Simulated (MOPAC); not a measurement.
# PM6-DH+ run of InBr3 (indium tribromide)

Aim: the adiabatic ionisation energy of InBr3 (indium tribromide) at PM6-DH+, from 2 runs. 

Program for the calculation: MOPAC 23.2.5.

**What was measured.**

CRC Handbook of Chemistry and Physics quotes, for the gas at 298.15 K: heat of formation -67.4 kcal/mol.

How close the calculation comes is told below.

## Step 1: Starting point

The species is InBr3 (4 atoms), meant as a singlet with charge 0. As SMILES, `[Br][In]([Br])[Br]`. All atoms were displaced at random from a relaxed shape. The run starts from this shape.

Bond lengths: Br1–In2 2.482 Å, In2–Br3 2.502 Å, In2–Br4 2.491 Å. Angles: Br1–In2–Br3 120.0°, Br1–In2–Br4 119.7°, Br3–In2–Br4 120.4°.

## Step 2: A geometry optimisation at PM6-DH+

The input, br3in.mop:

```
PM6-DH+ PRECISE CYCLES=300 GNORM=0.02 DISP GRADIENTS EF AUX(PRECISION=9) THREADS=1
job Br3In

Br     1.676811    -0.084661     1.832720
In     0.012407    -0.000890    -0.006539
Br    -1.216459    -2.075437    -0.675259
Br    -0.459166     2.164330    -1.145117
```

Started as:

```
$ mopac br3in.mop
```

br3in.out:

```text
MOPAC v23.2.5
PM6-DH+ CALCULATION RESULTS
[...]
 *  GNORM      - EXIT WHEN GRADIENT NORM DROPS BELOW 0.020
[...]
           Empirical Formula: Br3 In  =     4 atoms
      MOLECULAR POINT GROUP   :   Cs
[...]
          *                 WARNING                   *
          *                                           *
[...]
          *              END OF WARNING               *
          *                                           *
[...]
 CYCLE:     1 TIME:   0.008 TIME LEFT:  2.00D  GRAD.:    11.243 HEAT: -58.21903
[...]
 CYCLE:    14 TIME:   0.004 TIME LEFT:  2.00D  GRAD.:     0.016 HEAT: -58.35292
[...]
     SCF FIELD WAS ACHIEVED
[...]
                              SUM =        -58.35292 KCAL/MOL = FINAL HEAT OF FORMATION
          TOTAL ENERGY            =       -741.96676 EV
          ELECTRONIC ENERGY       =      -1503.66896 EV
          CORE-CORE REPULSION     =        761.70220 EV
          COSMO AREA              =        154.79 SQUARE ANGSTROMS
          COSMO VOLUME            =        146.76 CUBIC ANGSTROMS
          GRADIENT NORM           =          0.01582          =       0.00791 PER ATOM
          IONIZATION POTENTIAL    =         11.393279 EV
          HOMO LUMO ENERGIES (EV) =        -11.393 -2.758
          NO. OF FILLED LEVELS    =         12
          MOLECULAR WEIGHT        =        354.5320         POINT GROUP:  D3h
[...]
                             CARTESIAN COORDINATES
   1   Br        1.677023712    -0.090622875     1.827916726
   2   In        0.003861586     0.000887700     0.000973598
   3   Br       -1.204868021    -2.054882311    -0.676009122
   4   Br       -0.460725974     2.147606188    -1.148569246
           Empirical Formula: Br3 In  =     4 atoms
      MOLECULAR POINT GROUP   :   D3h
[...]
              NET ATOMIC CHARGES AND DIPOLE CONTRIBUTIONS
  ATOM NO.   TYPE          CHARGE      No. of ELECS.   s-Pop       p-Pop       d-Pop
    1         Br          -0.223513        7.2235     1.98799     5.23379     0.00172
    2         In           0.670515        2.3295     0.96437     1.36511
    3         Br          -0.223520        7.2235     1.98799     5.23380     0.00172
    4         Br          -0.223481        7.2235     1.98800     5.23376     0.00172
 DIPOLE           X         Y         Z       TOTAL
 POINT-CHG.     0.000     0.001    -0.001     0.001
 HYBRID         0.000    -0.000    -0.000     0.000
 SUM            0.000     0.001    -0.001     0.001
[...]
 * JOB ENDED NORMALLY *
[...]
```

It took 0.08 s on 1 thread of Arm Neoverse V1, shared host.

The path in brief:

| step | energy from the first frame kept (eV) | largest force (eV/Å) |
| --- | --- | --- |
| 0 | 0.0000 | 0.3612 |
| 1 | -0.0031 | 0.2800 |
| 2 | -0.0051 | 0.1246 |
| 3 | -0.0054 | 0.0627 |
| 4 | -0.0055 | 0.0222 |
| 5 | -0.0056 | 0.0241 |
| 6 | -0.0058 | 0.0322 |
| 7 | -0.0058 | 0.0162 |
| 8 | -0.0058 | 0.0049 |
| 9 | -0.0058 | 0.0024 |
| 10 | -0.0058 | 0.0027 |
| 11 | -0.0058 | 0.0048 |
| 12 | -0.0058 | 0.0041 |
| 13 | -0.0058 | 0.0004 |

After the run. Bond lengths: Br1–In2 2.479 Å, In2–Br3 2.479 Å, In2–Br4 2.479 Å. Angles: Br1–In2–Br3 120.0°, Br1–In2–Br4 120.0°, Br3–In2–Br4 120.0°.

## Step 3: The doublet cation: a geometry optimisation at PM6-DH+

The input, mol.mop:

```
PM6-DH+ DISP GNORM=0.05 CHARGE=1 DOUBLET CYCLES=300 AUX(PRECISION=9) THREADS=1
Br3In

Br 1.677024 1 -0.090623 1 1.827917 1
In 0.003862 1 0.000888 1 0.000974 1
Br -1.204868 1 -2.054882 1 -0.676009 1
Br -0.460726 1 2.147606 1 -1.148569 1
```

Started as:

```
$ mopac mol.mop
```

mol.out:

```text
MOPAC v23.2.5
PM6-DH+ CALCULATION RESULTS
[...]
 *  GNORM      - EXIT WHEN GRADIENT NORM DROPS BELOW 0.050
[...]
           Empirical Formula: Br3 In  =     4 atoms
      MOLECULAR POINT GROUP   :   D3h
[...]
          *                 WARNING                   *
          *                                           *
[...]
          *              END OF WARNING               *
          *                                           *
[...]
 CYCLE:     1 TIME:   0.055 TIME LEFT:  2.00D  GRAD.:    64.106 HEAT:  188.7331
[...]
 CYCLE:    23 TIME:   0.004 TIME LEFT:  2.00D  GRAD.:     0.042 HEAT:  182.1702
[...]
     SCF FIELD WAS ACHIEVED
[...]
                              SUM =        182.17019 KCAL/MOL = FINAL HEAT OF FORMATION
          TOTAL ENERGY            =       -731.53822 EV
          ELECTRONIC ENERGY       =      -1491.40350 EV
          CORE-CORE REPULSION     =        759.86528 EV
          COSMO AREA              =        154.56 SQUARE ANGSTROMS
          COSMO VOLUME            =        147.80 CUBIC ANGSTROMS
          GRADIENT NORM           =          0.04221          =       0.02110 PER ATOM
          IONIZATION POTENTIAL    =         15.550449 EV
          ALPHA SOMO LUMO (EV)    =        -15.552 -7.598
          BETA  SOMO LUMO (EV)    =        -15.550 -9.272
          NO. OF ALPHA ELECTRONS  =         12
          NO. OF BETA  ELECTRONS  =         11
          MOLECULAR WEIGHT        =        354.5320         POINT GROUP:  C2v
[...]
                             CARTESIAN COORDINATES
   1   Br        1.651151263    -0.441490742     1.914624066
   2   In        0.164281136     0.277177944     0.093180190
   3   Br       -1.116914835    -1.926128048    -0.642129446
   4   Br       -0.715107049     2.038520354    -1.379686744
           Empirical Formula: Br3 In  =     4 atoms
      MOLECULAR POINT GROUP   :   C2v
[...]
              NET ATOMIC CHARGES AND DIPOLE CONTRIBUTIONS
  ATOM NO.   TYPE          CHARGE      No. of ELECS.   s-Pop       p-Pop       d-Pop
    1         Br          -0.021937        7.0219     1.98807     5.03180     0.00207
    2         In           0.715510        2.2845     1.03804     1.24645
    3         Br           0.328283        6.6717     1.98936     4.68021     0.00214
    4         Br          -0.021856        7.0219     1.98807     5.03172     0.00207
 DIPOLE           X         Y         Z       TOTAL
 POINT-CHG.    -1.355    -2.327    -0.778     2.803
 HYBRID        -0.200    -0.345    -0.115     0.415
 SUM           -1.556    -2.671    -0.893     3.218
[...]
                    (S**2)  =    0.753419
[...]
 * JOB ENDED NORMALLY *
[...]
```

Run time: 0.2 s. Hardware: 1 thread of Arm Neoverse V1, shared host.

The path in brief:

| step | energy from the first frame kept (eV) | largest force (eV/Å) |
| --- | --- | --- |
| 0 | 0.0000 | 2.2774 |
| 1 | -0.1113 | 1.1442 |
| 2 | -0.1330 | 0.9784 |
| 3 | -0.1568 | 0.5139 |
| 4 | -0.1694 | 0.2840 |
| 5 | -0.2060 | 0.3613 |
| 6 | -0.2506 | 0.4136 |
| 7 | -0.2690 | 0.3431 |
| 8 | -0.2809 | 0.1101 |
| 9 | -0.2820 | 0.0818 |
| 10 | -0.2824 | 0.0780 |
| 11 | -0.2831 | 0.0840 |
| 12 | -0.2839 | 0.0824 |
| 13 | -0.2844 | 0.0397 |
| 14 | -0.2844 | 0.0265 |
| 15 | -0.2845 | 0.0074 |
| 16 | -0.2846 | 0.0055 |
| 17 | -0.2846 | 0.0082 |
| 18 | -0.2846 | 0.0059 |
| 19 | -0.2846 | 0.0049 |
| 20 | -0.2846 | 0.0072 |
| 21 | -0.2846 | 0.0027 |
| 22 | -0.2846 | 0.0012 |

After the run. Bond lengths: Br1–In2 2.459 Å, In2–Br3 2.653 Å, In2–Br4 2.459 Å. Angles: Br1–In2–Br3 104.8°, Br1–In2–Br4 150.4°, Br3–In2–Br4 104.8°.

## Step 4: Results

At PM6-DH+:

| quantity | value |
| --- | --- |
| run 1, PM6-DH+: total energy at the end | -27.26678 Eh |
| run 1, PM6-DH+: dipole moment | 0.00 D |
| run 1, PM6-DH+: HOMO energy | -11.39 eV |
| run 1, PM6-DH+: LUMO energy | -2.76 eV |
| run 1, PM6-DH+: HOMO–LUMO gap | 8.64 eV |
| run 1, PM6-DH+: dispersion energy | -4.50 kJ/mol |
| run 1, PM6-DH+: heat of formation | -58.4 kcal/mol |
| doublet cation: total energy at the end | -26.88353 Eh |
| doublet cation: HOMO energy (over α and β) | -15.55 eV |
| doublet cation: LUMO energy (over α and β) | -9.27 eV |
| doublet cation: dispersion energy | -4.35 kJ/mol |
| doublet cation: heat of formation | 182.2 kcal/mol |
| doublet cation: ⟨S²⟩ | 0.753 |
| adiabatic ionisation energy (to the doublet cation, no zero-point term) | 10.430 eV |

The adiabatic ionisation energy (to the doublet cation, no zero-point term) is 10.43 eV (1006 kJ/mol). The optimisation (run 1, PM6-DH+) took 13 steps and changed the energy by -0.006 eV. The measured heat of formation at 298 K is -67.4 kcal/mol (CRC Handbook of Chemistry and Physics); the method is off by +9.0 kcal/mol. The optimisation (doublet cation) took 22 steps and changed the energy by -0.285 eV.
